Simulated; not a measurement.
# Mg2Si: stress in a strained cell

Aim: deform Mg2Si (equal xx and yy strain of -1 %) and compute stress, forces and field gradients with LAPW, PAW and all-electron datasets made for the crystal.

Computed with an electronic-structure code (DFT PBE, scalar-relativistic, unless a step's input says otherwise).

## 1. The starting structure

Symmetry: Fm-3m, No. 225, cubic system. Conventional cell: a = 6.390 Å, b = 6.390 Å, c = 6.390 Å, α = 90.00°, β = 90.00°, γ = 90.00°. Around Mg (site symmetry -43m) lie 4 Si at 2.77 Å. Si (site symmetry m-3m) is surrounded by 8 Mg at 2.77 Å.

As a file:

```cif
data_structure
_symmetry_space_group_name_H-M 'P 1'
_symmetry_Int_Tables_number 1
_cell_length_a 4.5184
_cell_length_b 4.5184
_cell_length_c 4.5184
_cell_angle_alpha 60.000
_cell_angle_beta 60.000
_cell_angle_gamma 60.000
_cell_volume 65.23
loop_
_atom_site_label
_atom_site_type_symbol
_atom_site_fract_x
_atom_site_fract_y
_atom_site_fract_z
_atom_site_occupancy
Mg1 Mg 0.25000 0.25000 0.25000 1
Mg2 Mg 0.75000 0.75000 0.75000 1
Si1 Si 0.00000 0.00000 0.00000 1
```

Atoms are numbered in the order of the input: Mg1, Mg2, Si3.

## 2. The deformed structure

Space group Fm-3m before, I4/mmm after.

## 3. LAPW, all electrons

Input file input.yaml:

```yaml
crystal:
  lattice:
    - [0.0, 3.16305, 3.195]
    - [3.16305, 0.0, 3.195]
    - [3.16305, 3.16305, 0.0]
  atoms:
    - { symbol: Mg, position: [0.25, 0.25, 0.25] }
    - { symbol: Mg, position: [0.75, 0.75, 0.75] }
    - { symbol: Si, position: [0.0, 0.0, 0.0] }
kpoints:
  mp_grid: { grid: [9, 9, 9] }
  band_path:
    path:
      - [0.0, 0.0, 0.0]
      - [0.0, 0.5, 0.5]
      - [0.25, 0.75, 0.5]
      - [0.0, 0.5, 0.0]
      - [0.0, 0.0, 0.0]
      - [0.5, 0.5, 0.0]
      - [0.3725125, 0.6274875, 0.0]
      - [-0.3725125, 0.3725125, 0.0]
      - [0.0, 0.0, 0.0]
    npoints: 5
scf:
  occupations: { method: fermi_dirac, width: 0.05 }
hamiltonian:
  xc: pbe
  pseudopotentials: { kind: all_electron, lapw: { basis_error: 0.0005 } }
output:
  forces: true
  stress: true
  eigenvalues: true
```

Started as:

```
dft run input.yaml --threads 1 --pin off --max-ram 4096MiB --backend cpu --events-out ev --progress --plain --runs-dir out
```

Standard output (excerpt; [...] marks lines left out):

```text
LAPW: plane waves up to 6.588 Å⁻¹, error target 5.0e-4 eV per atom; small_component_spin mean_spin; Mg in spheres of 1.417 Å, 10 of its electrons in bands, Dirac shells []; Si in spheres of 1.332 Å, 12 of its electrons in bands, Dirac shells []
[...]
Pseudopotentials: kind: all_electron
Pseudopotential: Mg, LAPW, valence charge 10, Koelling and Harmon's equation, gaussian nucleus
Pseudopotential: Si, LAPW, valence charge 12, Koelling and Harmon's equation, gaussian nucleus
Functional definition: PBE
[...]
Crystal: 3 atoms, lattice volume = 63.931 Å³
Basis set: ecut = 165.34549691082356 eV, 331 PW (Γ), exchange–correlation at level 2
Bands: 20, of which v1, the nominal top of the filled ones, is band 16 counted from 1 (15 counted from 0)
Symmetry: 16 space group operations
Space group: I4/mmm (ITA 139), of the structure as read, at distance tolerance 4.0e-5 Å
k-points: 75 of 729
[...]
SCF iter   1: F=—  HF=-18796.058945 eV  |F-HF|=—  |Δ(HF+E_count)|=         —  Δρ=3.27e-2  dr2=1.71e0  ethr=5.34e-3  ⟨swp⟩=2.0  Hψ=10517  notcnv=0
[...]
the basis was enlarged: its passes take 196.1 KiB over the memory plan, 1 of 1 planned eigensolver slots
[...]
SCF iter   7: F=-18795.518083 eV  HF=-18795.518083 eV  |F-HF|=2.39e-9  |Δ(HF+E_count)|=   9.31e-9  Δρ=1.92e-6  dr2=3.69e-9  ethr=1.79e-10  ⟨swp⟩=3.0  Hψ=4277  notcnv=0
[...]
NSCF: frozen V_eff on 41 k-points
SCF converged after 7 iterations
Free energy (F): -18795.518083 eV
[...]
E sigma→0 (E₀):  -18795.517806 eV
Entropy (-TS):   -0.000553 eV (-0.184 meV/atom)
Fermi energy:    6.233224 eV
[...]
--- Forces (eV/Å), atoms counted from 1 ---
  atom   1  Mg     0.00000000    -0.00000000     0.00000000
  atom   2  Mg     0.00000000    -0.00000000     0.00000000
  atom   3  Si    -0.00000000    -0.00000000     0.00000000
[...]
--- Stress (GPa, compression-positive) ---
        0.735789       0.000000       0.000000
        0.000000       0.735789       0.000000
        0.000000       0.000000      -0.206512
  P = ⅓ Tr σ = 0.4217 GPa (4.217 kbar)
--- Band table (eV; the first three rows and the last of 75) ---
  k-point 0: bands = ["-127.0820", "-83.1134", "-83.1121", "-83.1121", "-69.8065", "-69.8034", "-36.5695", "-36.5695", "-36.5662", "-36.5542", "-36.5542", "-36.5531", "-3.0194", "6.0659", "6.1105", "6.1105", "7.9790", "8.6586", "8.6586", "8.7090"]
[...]
```

Wall time 9.8 s (1 thread of Intel Xeon Platinum 8488C (Sapphire Rapids), shared host); peak memory 0.38 GiB.

In short: pressure 0.42 GPa; gap 0.18 eV, indirect from Γ to X.

## 4. PAW on the default files

Input file input.yaml:

```yaml
crystal:
  lattice:
    - [0.0, 3.16305, 3.195]
    - [3.16305, 0.0, 3.195]
    - [3.16305, 3.16305, 0.0]
  atoms:
    - { symbol: Mg, position: [0.25, 0.25, 0.25] }
    - { symbol: Mg, position: [0.75, 0.75, 0.75] }
    - { symbol: Si, position: [0.0, 0.0, 0.0] }
kpoints:
  mp_grid: { grid: [9, 9, 9] }
scf:
  occupations: { method: fermi_dirac, width: 0.05 }
hamiltonian:
  xc: pbe
  pseudopotentials: { kind: paw }
output:
  forces: true
  stress: true
  eigenvalues: true
  efg: { contact_densities: true }
  write_density: true
  write_potential: true
  elf: true
  volumetric_format: npy
```

Started as:

```
dft run input.yaml --threads 1 --pin off --max-ram 4096MiB --backend cpu --events-out ev --progress --plain --runs-dir out
```

Standard output (excerpt; [...] marks lines left out):

```text
[...]
Pseudopotentials: kind: paw
Pseudopotential: Mg, paw, valence charge 10, recommended cutoff 420 eV (normal)
Pseudopotential: Si, paw, valence charge 4, recommended cutoff 420 eV (normal)
[... 1 set-up line as earlier in the session ...]
[...]
Crystal: 3 atoms, lattice volume = 63.931 Å³
Basis set: ecut = 420 eV, 1243 PW (Γ), exchange–correlation on 64×64×60 points (8 copies of the dense FFT grid, shifted against one another)
Bands: 16, of which v1, the nominal top of the filled ones, is band 12 counted from 1 (11 counted from 0)
[... 2 set-up lines as earlier in the session ...]
k-points: 75 of 729
[...]
SCF iter   1: F=—  HF=-4483.900476 eV  |F-HF|=—  |Δ(HF+E_count)|=         —  Δρ=4.39e-3  dr2=3.25e-2  ethr=1.77e-3  ⟨swp⟩=5.3  Hψ=6078  notcnv=0
[...]
--- Stress (GPa, compression-positive) ---
        0.764711       0.000000       0.000000
        0.000000       0.764711       0.000000
        0.000000       0.000000      -0.178041
  P = ⅓ Tr σ = 0.4505 GPa (4.505 kbar)
--- PAW observables at the nuclei: V_zz in 10²¹ V/m², potentials from the cell's mean, atoms counted from 1 ---
  atom   1  Mg V_zz =    -0.004885   η = 0.0000   by run symmetry: allowed
            electrostatic potential = -1099.382597 V   contact ρ = 7799.038355 e/Å³
  atom   2  Mg V_zz =    -0.004885   η = 0.0000   by run symmetry: allowed
            electrostatic potential = -1099.382597 V   contact ρ = 7799.038355 e/Å³
  atom   3  Si V_zz =    +0.118488   η = 0.0000   by run symmetry: allowed
            electrostatic potential = -1357.807207 V   contact ρ = 12811.018618 e/Å³
--- Band table (eV; the first three rows and the last of 75) ---
  k-point 0: bands = ["-70.0025", "-69.9994", "-36.7632", "-36.7632", "-36.7598", "-36.7478", "-36.7478", "-36.7466", "-3.2190", "5.8667", "5.9113", "5.9113", "7.7840", "8.4595", "8.4595", "8.5099"]
[...]
```

Wall time 5.7 s (1 thread of Intel Xeon Platinum 8488C (Sapphire Rapids), shared host); peak memory 0.44 GiB.

In short: pressure 0.45 GPa; gap on the k mesh 0.26 eV (an odd mesh misses the zone boundary); Vzz Mg1 0.00 (η = 0.00), Si3 0.12 (η = 0.00) (10²¹ V/m²).

The fields are shown in the conventional cell of this run's space group, carried over from its grid by interpolation.

Density in a lattice plane of the grid's cell (edges 4.47 and 6.39 Å, at 0.000 of the third edge), which holds Mg and Si.

Ten even steps from ' ' (0.02 e/Å³) to '@' (28.38 e/Å³):
```
                                
                                
                                
              ::++::            
            ..**@@**..          
              ::++::            
                                
                                
                                
                                
                                
                                
                                
              ::++::            
            ..**@@**..          
              ::++::            
                                
                                
                                
                                
```
Columns run along the first of these edges and rows up along the second, over one cell in 16 and 20 even steps from the bottom left corner. Atoms in the plane (fractional): Mg at (0.50, 0.75), Mg at (0.50, 0.25), Si at (0.00, 0.00).

ELF in the same plane.

Values, 12 rows by 8 columns:
```
0.42 0.70 0.81 0.37 0.08 0.37 0.81 0.70
0.77 0.80 0.56 0.13 0.38 0.13 0.56 0.80
0.61 0.58 0.17 0.37 0.18 0.37 0.17 0.58
0.21 0.20 0.09 0.14 0.38 0.14 0.09 0.20
0.04 0.06 0.12 0.12 0.08 0.12 0.12 0.06
0.02 0.04 0.13 0.28 0.35 0.28 0.13 0.04
0.04 0.06 0.12 0.12 0.08 0.12 0.12 0.06
0.21 0.20 0.09 0.14 0.38 0.14 0.09 0.20
0.61 0.58 0.17 0.37 0.18 0.37 0.17 0.58
0.77 0.80 0.56 0.13 0.38 0.13 0.56 0.80
0.42 0.70 0.81 0.37 0.08 0.37 0.81 0.70
0.52 0.46 0.81 0.63 0.35 0.63 0.81 0.46
```
Columns run along the first of these edges and rows up along the second, over one cell in 8 and 12 even steps from the bottom left corner. Atoms in the plane (fractional): Mg at (0.50, 0.75), Mg at (0.50, 0.25), Si at (0.00, 0.00).

Both are smooth fields of the valence electrons: close to the nuclei they are not physical.

Maxima of ELF outside the ion cores: 0.83 on the Si–Mg line, 1.1 Å from Si; 0.83 in the shell around Si, 1.1 Å from Si.

## 5. Datasets made for this crystal

input.yaml, as its differences from that of step 4:

```diff
@@ -15,3 +15,3 @@
   xc: pbe
-  pseudopotentials: { kind: paw }
+  pseudopotentials: { kind: all_electron, datasets: crystal }
 output:
@@ -21,5 +21 @@
   efg: { contact_densities: true }
-  write_density: true
-  write_potential: true
-  elf: true
-  volumetric_format: npy
```

Started as:

```
dft run input.yaml --threads 1 --pin off --max-ram 4096MiB --backend cpu --events-out ev --progress --plain --runs-dir out
```

Standard output (excerpt; [...] marks lines left out):

```text
[...]
band count auto-derived: 9 (N_el = 8.0; filled up to band 4; 8 by the electrons, moments and atoms)
[...]
[... 1 set-up line as earlier in the session ...]
Pseudopotential: Mg, paw, valence charge 10, recommended cutoff 140 eV (normal), Koelling and Harmon's equation, gaussian nucleus
Pseudopotential: Si, paw, valence charge 4, recommended cutoff 140 eV (normal), Koelling and Harmon's equation, gaussian nucleus
[... 1 set-up line as earlier in the session ...]
[...]
Crystal: 3 atoms, lattice volume = 63.931 Å³
Basis set: ecut = 140 eV, 259 PW (Γ), exchange–correlation on 36×36×36 points (8 copies of the dense FFT grid, shifted against one another)
Bands: 9, of which v1, the nominal top of the filled ones, is band 4 counted from 1 (3 counted from 0)
[... 2 set-up lines as earlier in the session ...]
k-points: 75 of 729
[...]
--- Stress (GPa, compression-positive) ---
        0.733167       0.000000       0.000000
        0.000000       0.733167       0.000000
        0.000000       0.000000      -0.208996
  P = ⅓ Tr σ = 0.4191 GPa (4.191 kbar)
  It holds what live shells' own plane waves past their cutoff add
--- PAW observables at the nuclei: V_zz in 10²¹ V/m², potentials from the cell's mean, atoms counted from 1 ---
  atom   1  Mg V_zz =    -0.004494   η = 0.0000   by run symmetry: allowed
            electrostatic potential = -1099.353456 V   contact ρ = 7803.418050 e/Å³
  atom   2  Mg V_zz =    -0.004494   η = 0.0000   by run symmetry: allowed
            electrostatic potential = -1099.353456 V   contact ρ = 7803.418050 e/Å³
  atom   3  Si V_zz =    +0.118830   η = 0.0000   by run symmetry: allowed
            electrostatic potential = -1357.498741 V   contact ρ = 12820.009715 e/Å³
--- Band table (eV; the first three rows and the last of 75) ---
  k-point 0: bands = ["-3.0195", "6.0658", "6.1104", "6.1104", "7.9790", "8.6586", "8.6586"]
[...]
```

Wall time 4.8 s (1 thread of Intel Xeon Platinum 8488C (Sapphire Rapids), shared host); peak memory 0.42 GiB.

In short: pressure 0.42 GPa; gap on the k mesh 0.26 eV (an odd mesh misses the zone boundary); Vzz Mg1 0.00 (η = 0.00), Si3 0.12 (η = 0.00) (10²¹ V/m²).

## 6. Side by side

Stress (GPa, compression positive):

| method | xx | yy | zz | yz | xz | xy |
| --- | --- | --- | --- | --- | --- | --- |
| LAPW | 0.74 | 0.74 | -0.21 | 0.00 | 0.00 | 0.00 |
| PAW | 0.76 | 0.76 | -0.18 | 0.00 | 0.00 | 0.00 |
| crystal datasets | 0.73 | 0.73 | -0.21 | 0.00 | 0.00 | 0.00 |

```
          method  pressure (GPa)  gap on the k mesh (eV)  Vzz Mg1 (10²¹ V/m²)  Vzz Si3 (10²¹ V/m²)  SCF cycles, all passes
            LAPW            0.42                    0.26                    –                    –                       7
             PAW            0.45                    0.26                 0.00                 0.12                       6
crystal datasets            0.42                    0.26                 0.00                 0.12                       7
```

## 7. What came out

| quantity | value |
| --- | --- |
| pressure | LAPW 0.42, PAW 0.45, crystal datasets 0.42 GPa |
| largest shear or deviatoric stress (LAPW) | 0.63 GPa |

In words: The largest part of the stress beyond the pressure is 0.63 GPa in size, in the zz component; the atoms are carried along and not relaxed. No run of the undeformed cell stands beside it, so the pressure holds what the given cell had before the change. PAW: stress within 0.03 GPa of LAPW. Crystal datasets: stress within 0.01 GPa of LAPW.
